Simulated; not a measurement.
# ZrSe3: a Se vacancy, part 2 of 3

Aim: put a Se vacancy into a supercell of ZrSe3 (P2_1/m host), relax it, and see where its spin, its levels and any extra charge sit.

DFT PBE, scalar-relativistic, plane waves, PAW. The steps go on from the part before.

**4. The neutral defect**

File input.yaml:

```yaml
crystal:
  lattice:
    - [-4.181479, 3.7488, -9.363635]
    - [-6.640321, 3.7488, 9.363635]
    - [10.8218, 7.4976, 0.0]
  atoms:
    - { symbol: Zr, position: [0.669012245, 0.3305514792, 0.1265248081], spin: 0.2 }
    - { symbol: Zr, position: [0.1590379318, 0.8205269719, 0.1337073553] }
    - { symbol: Zr, position: [0.911370206, 0.5736767603, 0.3849348788] }
    - { symbol: Zr, position: [0.4018726026, 0.0616488921, 0.3932293515], spin: 0.2 }
    - { symbol: Zr, position: [0.1576940004, 0.821708664, 0.6361610506] }
    - { symbol: Zr, position: [0.6615328826, 0.3220522343, 0.6351192541] }
    - { symbol: Zr, position: [0.4097217298, 0.0714710299, 0.8836024454] }
    - { symbol: Zr, position: [0.910775543, 0.5737505191, 0.8829468824] }
    - { symbol: Zr, position: [0.8524078431, 0.1838092137, 0.3736518208], spin: 0.2 }
    - { symbol: Zr, position: [0.3376013815, 0.6798574541, 0.3652121666] }
    - { symbol: Zr, position: [0.0900498248, 0.4316305092, 0.6172693224] }
    - { symbol: Zr, position: [0.5873687143, 0.9303040263, 0.6156172866] }
    - { symbol: Zr, position: [0.3362538265, 0.6779102521, 0.8636411025] }
    - { symbol: Zr, position: [0.8368782881, 0.179687208, 0.8661112222] }
    - { symbol: Zr, position: [0.5851945387, 0.9158431366, 0.1065520528], spin: 0.2 }
    - { symbol: Zr, position: [0.0871102956, 0.4295097496, 0.1158062387] }
    - { symbol: Se, position: [0.0945369828, 0.6494341075, 0.2532462472] }
    - { symbol: Se, position: [0.8404814163, 0.3965150831, 0.4993857674] }
    - { symbol: Se, position: [0.3402669624, 0.8978190578, 0.5065037568] }
    - { symbol: Se, position: [0.0933477851, 0.6504841542, 0.7535572453] }
    - { symbol: Se, position: [0.5946008754, 0.1497176403, 0.7535995261] }
    - { symbol: Se, position: [0.3480142935, 0.9038732328, 0.0073991872] }
    - { symbol: Se, position: [0.8454993344, 0.4032904674, 0.0011784605] }
    - { symbol: Se, position: [0.8988251181, 0.3459600276, 0.2485211765] }
    - { symbol: Se, position: [0.4100236952, 0.8554776033, 0.2438750145] }
    - { symbol: Se, position: [0.1544482938, 0.600231136, 0.4968518907] }
    - { symbol: Se, position: [0.6575354645, 0.1030905623, 0.4901850669] }
    - { symbol: Se, position: [0.4046233799, 0.8502560672, 0.7471294756] }
    - { symbol: Se, position: [0.9064387546, 0.3508817677, 0.7456615148] }
    - { symbol: Se, position: [0.6525865503, 0.0993694964, 1.0019805314] }
    - { symbol: Se, position: [0.1561244028, 0.60089879, 0.9957521533] }
    - { symbol: Se, position: [0.8603637952, 0.0372779017, 0.1771742517] }
    - { symbol: Se, position: [0.3629848738, 0.5307753763, 0.1762580563] }
    - { symbol: Se, position: [0.12122786, 0.2823053175, 0.4292860452] }
    - { symbol: Se, position: [0.6135903912, 0.7826247786, 0.4266251843] }
    - { symbol: Se, position: [0.3649134486, 0.5314544069, 0.6762808499] }
    - { symbol: Se, position: [0.8635021175, 0.0320947046, 0.6772593408] }
    - { symbol: Se, position: [0.6144705032, 0.7757950037, 0.9225160403] }
    - { symbol: Se, position: [0.1128278718, 0.2825032329, 0.9262596285] }
    - { symbol: Se, position: [0.6345147202, 0.4602236609, 0.3186084029] }
    - { symbol: Se, position: [0.1290190947, 0.9638066585, 0.3238539671] }
    - { symbol: Se, position: [0.8813928113, 0.7162079087, 0.5739873872] }
    - { symbol: Se, position: [0.3849837988, 0.2189198627, 0.5788136579] }
    - { symbol: Se, position: [0.1343849363, 0.9690455425, 0.8272900275] }
    - { symbol: Se, position: [0.6355720394, 0.4678082791, 0.8242908937] }
    - { symbol: Se, position: [0.3951196976, 0.2194879982, 0.0793913678] }
    - { symbol: Se, position: [0.8838451549, 0.7171046485, 0.0731706035] }
    - { symbol: Se, position: [0.7474292147, 0.9263152577, 0.2871895784] }
    - { symbol: Se, position: [0.2488400386, 0.4242608085, 0.2883224283] }
    - { symbol: Se, position: [0.0064060059, 0.1742918225, 0.5418434081] }
    - { symbol: Se, position: [0.5004531016, 0.6739123799, 0.5368144264] }
    - { symbol: Se, position: [0.2511545158, 0.4232001625, 0.7869355727] }
    - { symbol: Se, position: [0.7474829157, 0.9231659421, 0.7872021803] }
    - { symbol: Se, position: [0.4979944785, 0.6658888745, 0.0335642915] }
    - { symbol: Se, position: [0.0014523254, 0.1729097898, 0.0364190674] }
    - { symbol: Se, position: [0.7527082286, 0.5834682285, 0.2124581147] }
    - { symbol: Se, position: [0.2620120363, 0.0785287055, 0.2172621899] }
    - { symbol: Se, position: [1.0011847132, 0.8291339002, 0.462479496] }
    - { symbol: Se, position: [0.4998734962, 0.3162264934, 0.4553404884] }
    - { symbol: Se, position: [0.2494930631, 0.0776466827, 0.7114776355] }
    - { symbol: Se, position: [0.7492976653, 0.5772788037, 0.7088423702] }
    - { symbol: Se, position: [0.4966866915, 0.3280530506, 0.9582680622] }
    - { symbol: Se, position: [1.0028485142, 0.8304991033, 0.9618142385] }
magnetization:
  spin_polarized: true
basis:
  ecutwfc: 420
  fft_grid_basis: typed
kpoints:
  mp_grid: { grid: [1, 1, 1] }
hamiltonian:
  xc: pbe
  pseudopotentials: { kind: paw }
scf:
  occupations: { method: gaussian, width: 0.05 }
output:
  forces: true
  stress: false
  eigenvalues: true
  bader: true
  write_density: true
  volumetric_format: npy
  populations: true
```

Launch:

```
$ dft run input.yaml --threads 8 --pin off --max-ram 16384MiB --backend cpu --events-out ev --progress --plain --runs-dir out
```

The program printed (excerpt; [...] marks lines left out):

```text
Warning: RAYON_NUM_THREADS=8 ignored (pool sized by the plan → 8); use --threads N
[...]
Pseudopotentials: kind: paw
Pseudopotential: Zr, paw, valence charge 12, recommended cutoff 420 eV (normal), Zr.paw
Pseudopotential: Se, paw, valence charge 16, recommended cutoff 420 eV (normal), Se.paw
Functional definition: PBE
[...]
Crystal: 63 atoms, lattice volume = 1519.484 Å³
Basis set: ecut = 420 eV, 29655 PW (Γ), exchange–correlation on 150×162×180 points (8 copies of the dense FFT grid, shifted against one another)
[...]
WARN: the starting moments were not kept: the SCF closed with an absolute magnetisation of 3.7e-6 μB, where they sum to 0.8 μB in size (4 sites). That is at most 0.1 of that sum. Measured as dr2_m measures the in/out step, that magnetisation stands 9.0e-14 eV from none, at or under the [...]
    49     Se     -0.4396     0.0003     0.0000
    50     Se     -0.4420     0.0002     0.0000
    51     Se     -0.4353     0.0003     0.0000
    52     Se     -0.4495     0.0003     0.0000
    53     Se     -0.4413     0.0003     0.0000
    54     Se     -0.4521     0.0002     0.0000
    55     Se     -0.4802     0.0003     0.0000
    56     Se     -0.5102     0.0003     0.0000
    57     Se     -0.4775     0.0003     0.0000
    58     Se     -0.5074     0.0003     0.0000
    59     Se     -0.4768     0.0003     0.0000
    60     Se     -0.4764     0.0003     0.0000
    61     Se     -0.4810     0.0003     0.0000
    62     Se     -0.4783     0.0003     0.0000
  estimated error of the sums over rays = 6.9e-4 e
```

It took 4.4 min on 8 threads of Arm Neoverse V2, shared host; peak memory 4.3 GiB.

Density of the defect cell less that of the perfect one in a lattice plane of the grid's cell (edges 12.08 and 13.17 Å, at 0.585 of the third edge), which holds Zr and Se.

Ten even steps from ' ' (-31.79 e/Å³) to '@' (2.18 e/Å³):
```
@@@@@@@@@@@@@@@@@@@@@@@@@@@@@@@@@@%%%%@@@@@@
@@@@@@@@@@@@@@@@@@@@@@@@@@@@@@@@@@@@@@@@@@@@
@@@@@@@@@@@@@@@@@@@@@@@@@@@@@@@@@@@@@@@@@@@@
@@@@@@@@@@@@@@@@@@@@@@@@@@@@@@@@@@@@@@@@@@@@
@@@@@@@@@@@@@@@@@@@@@@@@@@@@@@@@@@@@@@@@@@@@
@@@@@@@@@@@@@@@@@@@@@@@@@@@@@@@@@@@@@@@@@@@@
@@@@@@@@@@@@@@@@@@@@@@@@@@@@@@@@@@@@@@@@@@@@
@@@@@@@@@@@@@@@@@@@@@@@@@@@@@@@@@@@@@@@@@@@@
@@@@@@@@@@@@@@@@@@@@@@@@@@@@@@@@@@@@@@@@@@@@
@@@@@@@@@@@@@@@@@@@@@@@@@@@@@@@@@@@@@@@@@@@@
@@@@@@@@@@@@@@@@@@@@@@@@@@@@@@@@@@@@@@@@@@@@
@@@@@@@@@@@@@@@@@@@@@@@@@@@@@@@@@@@@@@@@@@@@
@@@@@@@@@@@@@@@@@@@@@@@@@@@@@@@@@@@@@@@@@@@@
@@@@@@%%%%@@@@@@@@@@@@@@@@@@@@@@@@@@@@@@@@@@
@@@@%%  **@@@@@@@@@@@@@@@@@@@@@@@@@@@@@@@@@@
@@@@@@%%@@@@@@@@@@@@@@@@@@@@@@@@@@@@@@@@@@@@
@@@@@@@@@@@@@@@@@@@@@@@@@@@@@@@@@@@@@@@@@@@@
@@@@@@@@@@@@@@@@@@@@@@@@@@@@@@@@@@@@@@@@@@@@
@@@@@@@@@@@@@@@@@@@@@@@@@@@@@@@@@@@@@@@@@@@@
@@@@@@@@@@@@@@@@@@@@@@@@@@@@@@@@@@@@@@@@@@@@
```
Columns run along the first of these edges and rows up along the second, over one cell in 22 and 20 even steps from the bottom left corner. Atoms in the plane (fractional): Zr at (0.93, 0.62), Zr at (0.92, 0.11), Se at (0.15, 0.75).

**5. Energy-resolved densities of the defect cell**

Edit input.yaml of step 4 so:

```diff
@@ -6,6 +6,6 @@
   atoms:
-    - { symbol: Zr, position: [0.669012245, 0.3305514792, 0.1265248081], spin: 0.2 }
+    - { symbol: Zr, position: [0.669012245, 0.3305514792, 0.1265248081] }
     - { symbol: Zr, position: [0.1590379318, 0.8205269719, 0.1337073553] }
     - { symbol: Zr, position: [0.911370206, 0.5736767603, 0.3849348788] }
-    - { symbol: Zr, position: [0.4018726026, 0.0616488921, 0.3932293515], spin: 0.2 }
+    - { symbol: Zr, position: [0.4018726026, 0.0616488921, 0.3932293515] }
     - { symbol: Zr, position: [0.1576940004, 0.821708664, 0.6361610506] }
@@ -14,3 +14,3 @@
     - { symbol: Zr, position: [0.910775543, 0.5737505191, 0.8829468824] }
-    - { symbol: Zr, position: [0.8524078431, 0.1838092137, 0.3736518208], spin: 0.2 }
+    - { symbol: Zr, position: [0.8524078431, 0.1838092137, 0.3736518208] }
     - { symbol: Zr, position: [0.3376013815, 0.6798574541, 0.3652121666] }
@@ -20,3 +20,3 @@
     - { symbol: Zr, position: [0.8368782881, 0.179687208, 0.8661112222] }
-    - { symbol: Zr, position: [0.5851945387, 0.9158431366, 0.1065520528], spin: 0.2 }
+    - { symbol: Zr, position: [0.5851945387, 0.9158431366, 0.1065520528] }
     - { symbol: Zr, position: [0.0871102956, 0.4295097496, 0.1158062387] }
@@ -81,2 +81,3 @@
   occupations: { method: gaussian, width: 0.05 }
+  n_extra_bands: 23
 output:
@@ -85,5 +86,23 @@
   eigenvalues: true
-  bader: true
-  write_density: true
+  bader: false
+  write_density: false
   volumetric_format: npy
   populations: true
+  band_densities:
+    - { e_range: [-0.74, -0.13] }
+    - { e_range: [0.13, 0.74] }
+    - { e_range: [-0.2, -0.11] }
+    - { e_range: [0.11, 0.33] }
+    - { e_range: [0.68, 0.75] }
+    - { e_range: [1.05, 1.56] }
+  dos:
+    e_range: [-30, 8]
+    de: 0.02
+    method: { smearing: { sigma: 0.03, scheme: gaussian } }
+    projected: { site_lists: { Se: [Se], Zr: [Zr] } }
+checkpoint:
+  read: start.run
+  write: ck
+  compress: false
+  write_wavefunctions: false
+  write_every: 100000
```

Launch:

```
$ dft run input.yaml --threads 8 --pin off --max-ram 16384MiB --backend cpu --events-out ev --progress --plain --runs-dir out
```

The program printed (excerpt; [...] marks lines left out):

```text
Warning: checkpoint.read: spin seed differs: saved ecd16a5db63a…, current 4c33a39904eb…; the loaded state replaces the seed-built initial guess (but the starting_ns of a DFT+U solve that opens without the state's occupation matrices), so the run may converge into the producing seed's [...]
Warning: RAYON_NUM_THREADS=8 ignored (pool sized by the plan → 8); use --threads N
scf.n_extra_bands = 23 over 472 filled bands (N_el = 944.0): the run solves 495 bands
[...]
[... 2 set-up lines as earlier in the session ...]
[...]
  spilling = 0.002837 (of n_electrons = 944.000000)
--- Band densities, each state counted as filled ---
  window                                       electrons  max residual (eV)  cut levels
  e_range: [-0.74, -0.13]            6.000000 + 6.000000             3.3e-6           0
  e_range: [0.13, 0.74]              5.000000 + 5.000000             1.5e-6           0
  e_range: [-0.2, -0.11]             2.000000 + 2.000000             2.8e-6           0
  e_range: [0.11, 0.33]              3.000000 + 3.000000             1.5e-6           0
  e_range: [0.68, 0.75]              2.000000 + 2.000000             3.6e-7           0
  e_range: [1.05, 1.56]              5.000000 + 5.000000             4.6e-7           0
```

It took 3.3 min on 8 threads of Arm Neoverse V2, shared host; peak memory 6.5 GiB.

A state near the Fermi level.

The state is spread through the supercell, as for a shallow or band-like state: under 10 % lies on the atoms within 3.2 Å of the site, which are under 10 % of all atoms. Its character is Se 4p (85 %) and Zr 4d (10 %). The window holds 6 spin-orbitals, empty. The perfect supercell's gap is 0.4 eV at this level.

(Continued in part 3 of 3.)
